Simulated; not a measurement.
# YZn (Pm-3m): test of the smearing width, by script

How much does the smearing width move the energy of YZn (Pm-3m)? The task is a test of the smearing width, for YZn (Pm-3m).

Program: an electronic-structure code through its Python package. Level of theory: DFT PBE, plane waves, PAW. These are calculated values, not measurements.

## Step 1: Starting point

Symmetry: Pm-3m, No. 221, cubic system. Conventional cell: a = 3.560 Å, b = 3.560 Å, c = 3.560 Å, α = 90.00°, β = 90.00°, γ = 90.00°. Around Y (site symmetry m-3m) lie 8 Zn at 3.08 Å. Zn (site symmetry m-3m) is surrounded by 8 Y at 3.08 Å.

No structure file is read: the coordinates are typed or built in the script.

## Step 2: The code

Input file yzn.py:

```python
import dft as az

xtal = (
    az.Lattice.of((3.56, 0.0, 0.0), (0.0, 3.56, 0.0), (0.0, 0.0, 3.56))
    .atom("Y", (0.0, 0.0, 0.0))
    .atom("Zn", (0.5, 0.5, 0.5))
)

calculation = (
    xtal.calculation()
    .functional("pbe")
    .kpoints(7)
    .band_table()
)

rows = []
for value in [0.25, 0.15, 0.1, 0.05, 0.025]:
    data = calculation.occupations("fermi_dirac", width=value).run(threads=1, backend="cpu").report
    rows.append((value, data["free_energy_ev"] / len(data["lattice"]["sites"]), data["n_iterations"], data["gap_by_band_count_ev"], data["n_kpoints"]))

print("  width (eV)   F/atom (eV)    iterations  gap by band count (eV)      k-points")
for row in rows:
    print(f"{str(row[0]):>12s}  {row[1]:12.5f}  {row[2]:12d}  {row[3]:22.3f}  {row[4]:12d}")

for row in rows[:-1]:
    shift = 1000 * (row[1] - rows[-1][1])
    print(f"{row[0]}: {shift:+.2f} meV/atom" + ("  (within 2 meV)" if abs(shift) < 2 else ""))
```

## Step 3: The calls as engine input

The engine receives this input (first run):

```yaml
crystal:
  lattice:
    - [3.56, 0.0, 0.0]
    - [0.0, 3.56, 0.0]
    - [0.0, 0.0, 3.56]
  atoms:
    - { symbol: "Y", position: [0.0, 0.0, 0.0] }
    - { symbol: Zn, position: [0.5, 0.5, 0.5] }
kpoints:
  mp_grid:
    grid: [7, 7, 7]
hamiltonian:
  xc: pbe
scf:
  occupations:
    method: fermi_dirac
    width: 0.25
output:
  eigenvalues: true
```

## Step 4: Launch

The run is started by

```
python yzn.py
```

Standard output:

```text
DeckWarning: basis.ecutwfc = 420 eV, auto-derived from the records' recommended cutoffs: set by Y (normal level)
  width (eV)   F/atom (eV)    iterations  gap by band count (eV)      k-points
        0.25   -3584.31018             7                  -2.273            20
        0.15   -3584.25738             6                  -2.262            20
         0.1   -3584.23876             6                  -2.256            20
        0.05   -3584.22611             6                  -2.249            20
       0.025   -3584.22244             6                  -2.245            20
0.25: -87.74 meV/atom
0.15: -34.94 meV/atom
0.1: -16.33 meV/atom
0.05: -3.68 meV/atom
```

(Warnings from the package without file and line.)

Wall time 2.5 s (1 thread, shared host).

## Step 5: Inputs of later runs

The engine's inputs for some of the other runs:

Run 2, against run 1:

```diff
@@ -17 +17 @@
-    width: 0.25
+    width: 0.15
```

Run 4, against run 1:

```diff
@@ -17 +17 @@
-    width: 0.25
+    width: 0.05
```

Run 5, against run 1:

```diff
@@ -17 +17 @@
-    width: 0.25
+    width: 0.025
```

Lines on the test bed's own set-up are left out of the output.

## Step 6: What each run gave

The 5 runs, in the order started:

```csv
run,width (eV),energy from run 5 (meV/atom),the same at zero width (meV/atom),SCF cycles,CPU time (s)
1,0.25,-87.74,-10.03,7,0.46
2,0.15,-34.94,-4.34,6,0.32
3,0.1,-16.33,-1.81,6,0.35
4,0.05,-3.68,-0.34,6,0.32
5,0.025,0.00,0.00,6,0.33
```

Energies are free energies F = E - TS of the smeared occupations. 

## Step 7: Results

| quantity | value |
| --- | --- |
| runs compared | 5 |
| last run but one, from the last | -3.68 meV/atom |
| within 5 meV/atom of the last run from | 0.05 |

**Reading.** Going from 0.025 to 0.25 eV changes F by -87.7 meV an atom. With this scheme F falls roughly as the square of the width; the report's estimate for zero width (energy_sigma0_ev) moves by only -10.0 meV. The mesh is modest for a metal, so energies can be off by several to tens of meV an atom and pressures by half a GPa or more; differences at equal mesh fare better. A Fermi-Dirac width this large means warm electrons, whose thermal share enters the free energy. The narrowest width needs the finest mesh, so the last row is no converged reference.
